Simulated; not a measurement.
Here is a calculation.

input.yaml

```yaml
crystal:
  lattice:
    - [3.045, 0.0, 0.0]
    - [-1.5225, 2.6370473545, 0.0]
    - [0.0, 0.0, 3.035]
  atoms:
    - { symbol: Fe, position: [0.0, 0.0, 0.0], spin: 3.0 }
    - { symbol: B, position: [0.6666666667, 0.3333333333, 0.5] }
    - { symbol: B, position: [0.3333333333, 0.6666666667, 0.5] }
hamiltonian:
  xc: pbe
  pseudopotentials: { kind: paw }
magnetization:
  spin_polarized: true
kpoints:
  mp_grid: { grid: [10, 10, 9] }
scf:
  occupations: { method: gaussian, width: 0.028 }
output:
  forces: true
  stress: true
  eigenvalues: true
  write_density: true
  write_potential: true
  elf: true
  volumetric_format: npy
```

Potentials or basis: built-in PAW.

Launch:

```sh
$ dft run input.yaml --threads 2 --pin off --max-ram 5632MiB --backend cpu --events-out ev --progress --plain --runs-dir out
```

Task: Predict the pressure.

Result: -10.8 GPa.

Task: What does it give for the site moments?

Result: Fe +2.23; B +0.06 μB.

Task: What does it give for the net moment?

Result: 2.43 μB per cell.

Stress tensor (GPa, compression positive):
```
-12.89   0.00   0.00
  0.00 -12.89   0.00
  0.00   0.00  -6.64
```

Caveat: a cell with one magnetic atom can't hold antiferromagnetic order, which such compounds often take.

The PBE single point behind this (3 atoms in its input) needed 7.3 s on 2 threads of Intel Xeon at 2.5 GHz (Skylake/Cascade Lake), with a peak memory of 0.37 GiB. The host was shared, so the time is rough. The program was a development build.
